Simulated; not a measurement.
# SiBr− (triplet): PBE, r2SCAN, PBE0, B3LYP, r2SCANh, wB97M-V over vertical spin and charge gaps, aug-cc-pVDZ, part 2 of 3

Gaussian basis; aug-cc-pVDZ, all electrons in the functionals. Earlier steps stand in the parts before.

### Step 13. PBE0, charge -1, singlet

in.yaml

```yaml
crystal:
  periodic: [false, false, false]
  atoms:
    - {symbol: Si, position_ang: [0.000000, 0.000000, 0.000000]}
    - {symbol: Br, position_ang: [0.000000, 0.000000, 2.426100]}
basis:
  gaussian: {orbitals: aug-cc-pVDZ}
total_charge: -1
magnetization: {spin_polarized: true, initial_magnetization: 0}
hamiltonian: {xc: {name: PBE0}}
output: {forces: true, orbitals: {seedname: orbitals}}
```

Run with:

```
$ dft run in.yaml --threads 1 --pin off --events-out ev --progress --plain --max-ram 2393MiB
```

What it wrote, cut to the lines that bear on the results:

```text
Functional definition: PBE0
  name "PBE0"
  cite "Adamo & Barone, J. Chem. Phys. 110, 6158 (1999) doi:10.1063/1.478522"
  cite "Perdew, Burke & Ernzerhof, Phys. Rev. Lett. 77, 3865 (1996) doi:10.1103/PhysRevLett.77.3865"
  parent pbe
[...]
673 factors; integrals over basis functions are off by at most 7.2e-4 eV
[...]
mean field -77912.27738977 eV, -2863.2233832356 hartree, gradient 2.0e-5 eV, S^2 1.014500; 4 other end points of the search recorded, 0 dependent functions left out
[...]
reference -77912.27741688 eV, -2863.2233842319 hartree; 25, 25 occupied and 38, 38 virtual orbitals, 673 factors
Total energy: -77912.27741688 eV, -2863.2233842319 hartree
Atom 0 at     0.000000     0.000000     0.000000 Å, force     0.000000     0.000000    -0.117164 eV/Å
Atom 1 at     0.000000     0.000000     2.426100 Å, force     0.000000     0.000000     0.117164 eV/Å
Dipole moment:     0.000000     0.000000     0.877394 e Å
```

Run time: 10 s. Hardware: 1 thread of Arm Neoverse V1, shared host.

From the report: ⟨S²⟩ of the determinant 1.014 (pure singlet: 0.00). The determinant is far from a pure spin state, so its energy mixes those of several spin states (harmless only where they are near-degenerate, as at dissociation).

From charge -1, triplet: +0.239 eV.

### Step 14. PBE0, charge -1, quintet

Edit in.yaml of step 13 so:

```diff
@@ -8,4 +8,4 @@
 total_charge: -1
-magnetization: {spin_polarized: true, initial_magnetization: 0}
+magnetization: {spin_polarized: true, initial_magnetization: 4}
 hamiltonian: {xc: {name: PBE0}}
-output: {forces: true, orbitals: {seedname: orbitals}}
+output: {orbitals: {seedname: orbitals}}
```

The command is unchanged.

What it wrote, cut to the lines that bear on the results:

```text
Functional definition: PBE0
  name "PBE0"
  cite "Adamo & Barone, J. Chem. Phys. 110, 6158 (1999) doi:10.1063/1.478522"
  cite "Perdew, Burke & Ernzerhof, Phys. Rev. Lett. 77, 3865 (1996) doi:10.1103/PhysRevLett.77.3865"
  parent pbe
[...]
673 factors; integrals over basis functions are off by at most 7.2e-4 eV
[...]
mean field -77908.29075489 eV, -2863.0768771061 hartree, gradient 1.7e-5 eV, S^2 6.003193; 3 other end points of the search recorded, 0 dependent functions left out
reference -77908.29078029 eV, -2863.0768780394 hartree; 27, 23 occupied and 36, 40 virtual orbitals, 673 factors
Total energy: -77908.29078029 eV, -2863.0768780394 hartree
```

Run time: 7 s. Hardware: 1 thread of Arm Neoverse V1, shared host.

From the report: ⟨S²⟩ of the determinant 6.003 (pure quintet: 6.00).

From charge -1, triplet: +4.226 eV.

The fields below are evaluated on a grid from the run's orbitals.

Frontier orbitals at PBE0/aug-cc-pVDZ (alpha spin), with the share of their density that lies nearest to each atom:

```csv
orbital,energy (eV),lies on
HOMO,1.34,Si1 72 %; Br2 28 %
LUMO,3.64,Si1 51 %; Br2 49 %
```

ELF in a plane through or near 2 of the atoms.

Ten even steps from '0' (0.00) to '9' (0.83):
```
0000000011110000000000000000
0011111123321000011100000000
1112223345542000133322100000
2333334567763101466654310000
3333345678874212578765421000
4544457789996325899987532000
6655667887897437999999742100
6666777521147558744799853210
7777775227514666345367863210
7777773179943675377446864210
7777773178943675376546764210
7777775228614666356367863210
6666777532247558744689753210
6655667777787437999999742100
4544457789996325899987532000
3333345678874212578765421000
2333334567763111466654310000
1112223345542000133322100000
0001111123321000001100000000
0000000011110000000000000000
```
The map spans 7.6 Å across and 5.2 Å up, centred on the molecule. Atoms in the plane (x, y in Å): Si1 (-1.2, 0.0), Br2 (1.2, 0.0).

On the surface of density 0.002 e/bohr³ the electrostatic potential runs from -4.91 V near Si1 to -3.94 V near Br2.

The spin density lies nearest to Si1 82 %; Br2 18 %.

### Step 15. PBE0, charge 0, doublet

in.yaml

```yaml
crystal:
  periodic: [false, false, false]
  atoms:
    - {symbol: Si, position_ang: [0.000000, 0.000000, 0.000000]}
    - {symbol: Br, position_ang: [0.000000, 0.000000, 2.426100]}
basis:
  gaussian: {orbitals: aug-cc-pVDZ}
magnetization: {spin_polarized: true, initial_magnetization: 1}
hamiltonian: {xc: {name: PBE0}}
output: {forces: true, orbitals: {seedname: orbitals}}
```

Same command.

What it wrote, cut to the lines that bear on the results:

```text
Functional definition: PBE0
  name "PBE0"
  cite "Adamo & Barone, J. Chem. Phys. 110, 6158 (1999) doi:10.1063/1.478522"
  cite "Perdew, Burke & Ernzerhof, Phys. Rev. Lett. 77, 3865 (1996) doi:10.1103/PhysRevLett.77.3865"
  parent pbe
[...]
673 factors; integrals over basis functions are off by at most 7.2e-4 eV
[...]
mean field -77910.83232764 eV, -2863.1702781818 hartree, gradient 2.0e-5 eV, S^2 0.756618; 1 other end points of the search recorded, 0 dependent functions left out
[...]
reference -77910.83236737 eV, -2863.1702796420 hartree; 25, 24 occupied and 38, 39 virtual orbitals, 673 factors
Total energy: -77910.83236737 eV, -2863.1702796420 hartree
Atom 0 at     0.000000     0.000000     0.000000 Å, force    -0.000000    -0.000000     1.546821 eV/Å
Atom 1 at     0.000000     0.000000     2.426100 Å, force     0.000000     0.000000    -1.546821 eV/Å
Dipole moment:     0.000000     0.000000    -0.401800 e Å
```

It took 4.2 s on 1 thread of Arm Neoverse V1, shared host.

From the report: ⟨S²⟩ of the determinant 0.757 (pure doublet: 0.75).

From charge -1, triplet: +1.684 eV.

### Step 16. PBE0, charge 0, quartet

in.yaml

```yaml
crystal:
  periodic: [false, false, false]
  atoms:
    - {symbol: Si, position_ang: [0.000000, 0.000000, 0.000000]}
    - {symbol: Br, position_ang: [0.000000, 0.000000, 2.426100]}
basis:
  gaussian: {orbitals: aug-cc-pVDZ}
magnetization: {spin_polarized: true, initial_magnetization: 3}
hamiltonian: {xc: {name: PBE0}}
output: {orbitals: {seedname: orbitals}}
```

The command is unchanged.

What it wrote, cut to the lines that bear on the results:

```text
Functional definition: PBE0
  name "PBE0"
  cite "Adamo & Barone, J. Chem. Phys. 110, 6158 (1999) doi:10.1063/1.478522"
  cite "Perdew, Burke & Ernzerhof, Phys. Rev. Lett. 77, 3865 (1996) doi:10.1103/PhysRevLett.77.3865"
  parent pbe
[...]
673 factors; integrals over basis functions are off by at most 7.2e-4 eV
[...]
mean field -77908.07555092 eV, -2863.0689685059 hartree, gradient 2.0e-5 eV, S^2 3.754908; 1 other end points of the search recorded, 0 dependent functions left out
reference -77908.07559549 eV, -2863.0689701440 hartree; 26, 23 occupied and 37, 40 virtual orbitals, 673 factors
Total energy: -77908.07559549 eV, -2863.0689701440 hartree
```

Wall time 3.2 s (1 thread of Arm Neoverse V1, shared host).

From the report: ⟨S²⟩ of the determinant 3.755 (pure quartet: 3.75).

From charge -1, triplet: +4.441 eV.

### Step 17. B3LYP, charge -1, triplet

in.yaml

```yaml
crystal:
  periodic: [false, false, false]
  atoms:
    - {symbol: Si, position_ang: [0.000000, 0.000000, 0.000000]}
    - {symbol: Br, position_ang: [0.000000, 0.000000, 2.426100]}
basis:
  gaussian: {orbitals: aug-cc-pVDZ}
total_charge: -1
magnetization: {spin_polarized: true, initial_magnetization: 2}
hamiltonian: {xc: {name: B3LYP}}
```

Launched as before.

What it wrote, cut to the lines that bear on the results:

```text
Functional definition: B3LYP
  name "B3LYP"
  cite "Stephens, Devlin, Chabalowski & Frisch, J. Phys. Chem. 98, 11623 (1994) doi:10.1021/j100096a001"
  cite "Becke, Phys. Rev. A 38, 3098 (1988) doi:10.1103/PhysRevA.38.3098"
  cite "Lee, Yang & Parr, Phys. Rev. B 37, 785 (1988) doi:10.1103/PhysRevB.37.785"
  cite "Vosko, Wilk & Nusair, Can. J. Phys. 58, 1200 (1980) doi:10.1139/p80-159"
[...]
673 factors; integrals over basis functions are off by at most 7.2e-4 eV
[...]
mean field -77925.15249778 eV, -2863.6965347280 hartree, gradient 3.9e-5 eV, S^2 2.005528; 0 other end points of the search recorded, 0 dependent functions left out
reference -77925.15267173 eV, -2863.6965411205 hartree; 26, 24 occupied and 37, 39 virtual orbitals, 673 factors
Total energy: -77925.15267173 eV, -2863.6965411205 hartree
```

Run time: 2.8 s. Hardware: 1 thread of Arm Neoverse V1, shared host.

From the report: ⟨S²⟩ of the determinant 2.006 (pure triplet: 2.00).

### Step 18. B3LYP, charge -1, singlet

Edit in.yaml of step 17 so:

```diff
@@ -8,3 +8,3 @@
 total_charge: -1
-magnetization: {spin_polarized: true, initial_magnetization: 2}
+magnetization: {spin_polarized: true, initial_magnetization: 0}
 hamiltonian: {xc: {name: B3LYP}}
```

Same command.

What it wrote, cut to the lines that bear on the results:

```text
Functional definition: B3LYP
  name "B3LYP"
  cite "Stephens, Devlin, Chabalowski & Frisch, J. Phys. Chem. 98, 11623 (1994) doi:10.1021/j100096a001"
  cite "Becke, Phys. Rev. A 38, 3098 (1988) doi:10.1103/PhysRevA.38.3098"
  cite "Lee, Yang & Parr, Phys. Rev. B 37, 785 (1988) doi:10.1103/PhysRevB.37.785"
  cite "Vosko, Wilk & Nusair, Can. J. Phys. 58, 1200 (1980) doi:10.1139/p80-159"
[...]
673 factors; integrals over basis functions are off by at most 7.2e-4 eV
[...]
mean field -77924.97203496 eV, -2863.6899028416 hartree, gradient 1.8e-5 eV, S^2 1.009916; 7 other end points of the search recorded, 0 dependent functions left out
reference -77924.97220771 eV, -2863.6899091901 hartree; 25, 25 occupied and 38, 38 virtual orbitals, 673 factors
Total energy: -77924.97220771 eV, -2863.6899091901 hartree
```

Run time: 14 s. Hardware: 1 thread of Arm Neoverse V1, shared host.

From the report: ⟨S²⟩ of the determinant 1.010 (pure singlet: 0.00). The determinant is far from a pure spin state, so its energy mixes those of several spin states (harmless only where they are near-degenerate, as at dissociation).

From charge -1, triplet: +0.180 eV.

### Step 19. B3LYP, charge -1, quintet

Edit in.yaml of step 18 so:

```diff
@@ -8,3 +8,3 @@
 total_charge: -1
-magnetization: {spin_polarized: true, initial_magnetization: 0}
+magnetization: {spin_polarized: true, initial_magnetization: 4}
 hamiltonian: {xc: {name: B3LYP}}
```

Same command.

What it wrote, cut to the lines that bear on the results:

```text
Functional definition: B3LYP
  name "B3LYP"
  cite "Stephens, Devlin, Chabalowski & Frisch, J. Phys. Chem. 98, 11623 (1994) doi:10.1021/j100096a001"
  cite "Becke, Phys. Rev. A 38, 3098 (1988) doi:10.1103/PhysRevA.38.3098"
  cite "Lee, Yang & Parr, Phys. Rev. B 37, 785 (1988) doi:10.1103/PhysRevB.37.785"
  cite "Vosko, Wilk & Nusair, Can. J. Phys. 58, 1200 (1980) doi:10.1139/p80-159"
[...]
673 factors; integrals over basis functions are off by at most 7.2e-4 eV
[...]
mean field -77920.70584218 eV, -2863.5331231486 hartree, gradient 3.5e-5 eV, S^2 6.002763; 3 other end points of the search recorded, 0 dependent functions left out
reference -77920.70599996 eV, -2863.5331289470 hartree; 27, 23 occupied and 36, 40 virtual orbitals, 673 factors
Total energy: -77920.70599996 eV, -2863.5331289470 hartree
```

Run time: 6.5 s. Hardware: 1 thread of Arm Neoverse V1, shared host.

From the report: ⟨S²⟩ of the determinant 6.003 (pure quintet: 6.00).

From charge -1, triplet: +4.447 eV.

### Step 20. B3LYP, charge 0, doublet

Edit in.yaml of step 19 so:

```diff
@@ -7,4 +7,3 @@
   gaussian: {orbitals: aug-cc-pVDZ}
-total_charge: -1
-magnetization: {spin_polarized: true, initial_magnetization: 4}
+magnetization: {spin_polarized: true, initial_magnetization: 1}
 hamiltonian: {xc: {name: B3LYP}}
```

The command is unchanged.

What it wrote, cut to the lines that bear on the results:

```text
Functional definition: B3LYP
  name "B3LYP"
  cite "Stephens, Devlin, Chabalowski & Frisch, J. Phys. Chem. 98, 11623 (1994) doi:10.1021/j100096a001"
  cite "Becke, Phys. Rev. A 38, 3098 (1988) doi:10.1103/PhysRevA.38.3098"
  cite "Lee, Yang & Parr, Phys. Rev. B 37, 785 (1988) doi:10.1103/PhysRevB.37.785"
  cite "Vosko, Wilk & Nusair, Can. J. Phys. 58, 1200 (1980) doi:10.1139/p80-159"
[...]
673 factors; integrals over basis functions are off by at most 7.2e-4 eV
[...]
mean field -77923.57723650 eV, -2863.6386449435 hartree, gradient 6.7e-5 eV, S^2 0.754562; 2 other end points of the search recorded, 0 dependent functions left out
reference -77923.57745124 eV, -2863.6386528354 hartree; 25, 24 occupied and 38, 39 virtual orbitals, 673 factors
Total energy: -77923.57745124 eV, -2863.6386528354 hartree
```

Run time: 4.1 s. Hardware: 1 thread of Arm Neoverse V1, shared host.

From the report: ⟨S²⟩ of the determinant 0.755 (pure doublet: 0.75).

From charge -1, triplet: +1.575 eV.

### Step 21. B3LYP, charge 0, quartet

Edit in.yaml of step 20 so:

```diff
@@ -7,3 +7,3 @@
   gaussian: {orbitals: aug-cc-pVDZ}
-magnetization: {spin_polarized: true, initial_magnetization: 1}
+magnetization: {spin_polarized: true, initial_magnetization: 3}
 hamiltonian: {xc: {name: B3LYP}}
```

The command is unchanged.

What it wrote, cut to the lines that bear on the results:

```text
Functional definition: B3LYP
  name "B3LYP"
  cite "Stephens, Devlin, Chabalowski & Frisch, J. Phys. Chem. 98, 11623 (1994) doi:10.1021/j100096a001"
  cite "Becke, Phys. Rev. A 38, 3098 (1988) doi:10.1103/PhysRevA.38.3098"
  cite "Lee, Yang & Parr, Phys. Rev. B 37, 785 (1988) doi:10.1103/PhysRevB.37.785"
  cite "Vosko, Wilk & Nusair, Can. J. Phys. 58, 1200 (1980) doi:10.1139/p80-159"
[...]
673 factors; integrals over basis functions are off by at most 7.2e-4 eV
[...]
mean field -77920.56703134 eV, -2863.5280219445 hartree, gradient 9.4e-6 eV, S^2 3.754041; 1 other end points of the search recorded, 0 dependent functions left out
reference -77920.56725343 eV, -2863.5280301061 hartree; 26, 23 occupied and 37, 40 virtual orbitals, 673 factors
Total energy: -77920.56725343 eV, -2863.5280301061 hartree
```

It took 3.2 s on 1 thread of Arm Neoverse V1, shared host.

From the report: ⟨S²⟩ of the determinant 3.754 (pure quartet: 3.75).

From charge -1, triplet: +4.585 eV.

### Step 22. r2SCANh, charge -1, triplet

Edit in.yaml of step 21 so:

```diff
@@ -7,3 +7,4 @@
   gaussian: {orbitals: aug-cc-pVDZ}
-magnetization: {spin_polarized: true, initial_magnetization: 3}
-hamiltonian: {xc: {name: B3LYP}}
+total_charge: -1
+magnetization: {spin_polarized: true, initial_magnetization: 2}
+hamiltonian: {xc: {name: r2SCANh}}
```

The command is unchanged.

What it wrote, cut to the lines that bear on the results:

```text
Functional definition: r2SCANh
  name "r2SCANh"
  cite "Bursch, Neugebauer, Ehlert & Grimme, J. Chem. Phys. 156, 134105 (2022) doi:10.1063/5.0086040"
  cite "Furness, Kaplan, Ning, Perdew & Sun, J. Phys. Chem. Lett. 11, 8208 (2020) doi:10.1021/acs.jpclett.0c02405"
  cite "Furness, Kaplan, Ning, Perdew & Sun, J. Phys. Chem. Lett. 11, 9248 (2020) doi:10.1021/acs.jpclett.0c03077"
  parent r2scan
[...]
673 factors; integrals over basis functions are off by at most 7.2e-4 eV
[...]
mean field -77922.71809022 eV, -2863.6070719002 hartree, gradient 5.3e-5 eV, S^2 2.014828; 0 other end points of the search recorded, 0 dependent functions left out
reference -77922.71812653 eV, -2863.6070732347 hartree; 26, 24 occupied and 37, 39 virtual orbitals, 673 factors
Total energy: -77922.71812653 eV, -2863.6070732347 hartree
```

Run time: 6.5 s. Hardware: 1 thread of Arm Neoverse V1, shared host.

From the report: ⟨S²⟩ of the determinant 2.015 (pure triplet: 2.00).

(Continued in part 3 of 3.)
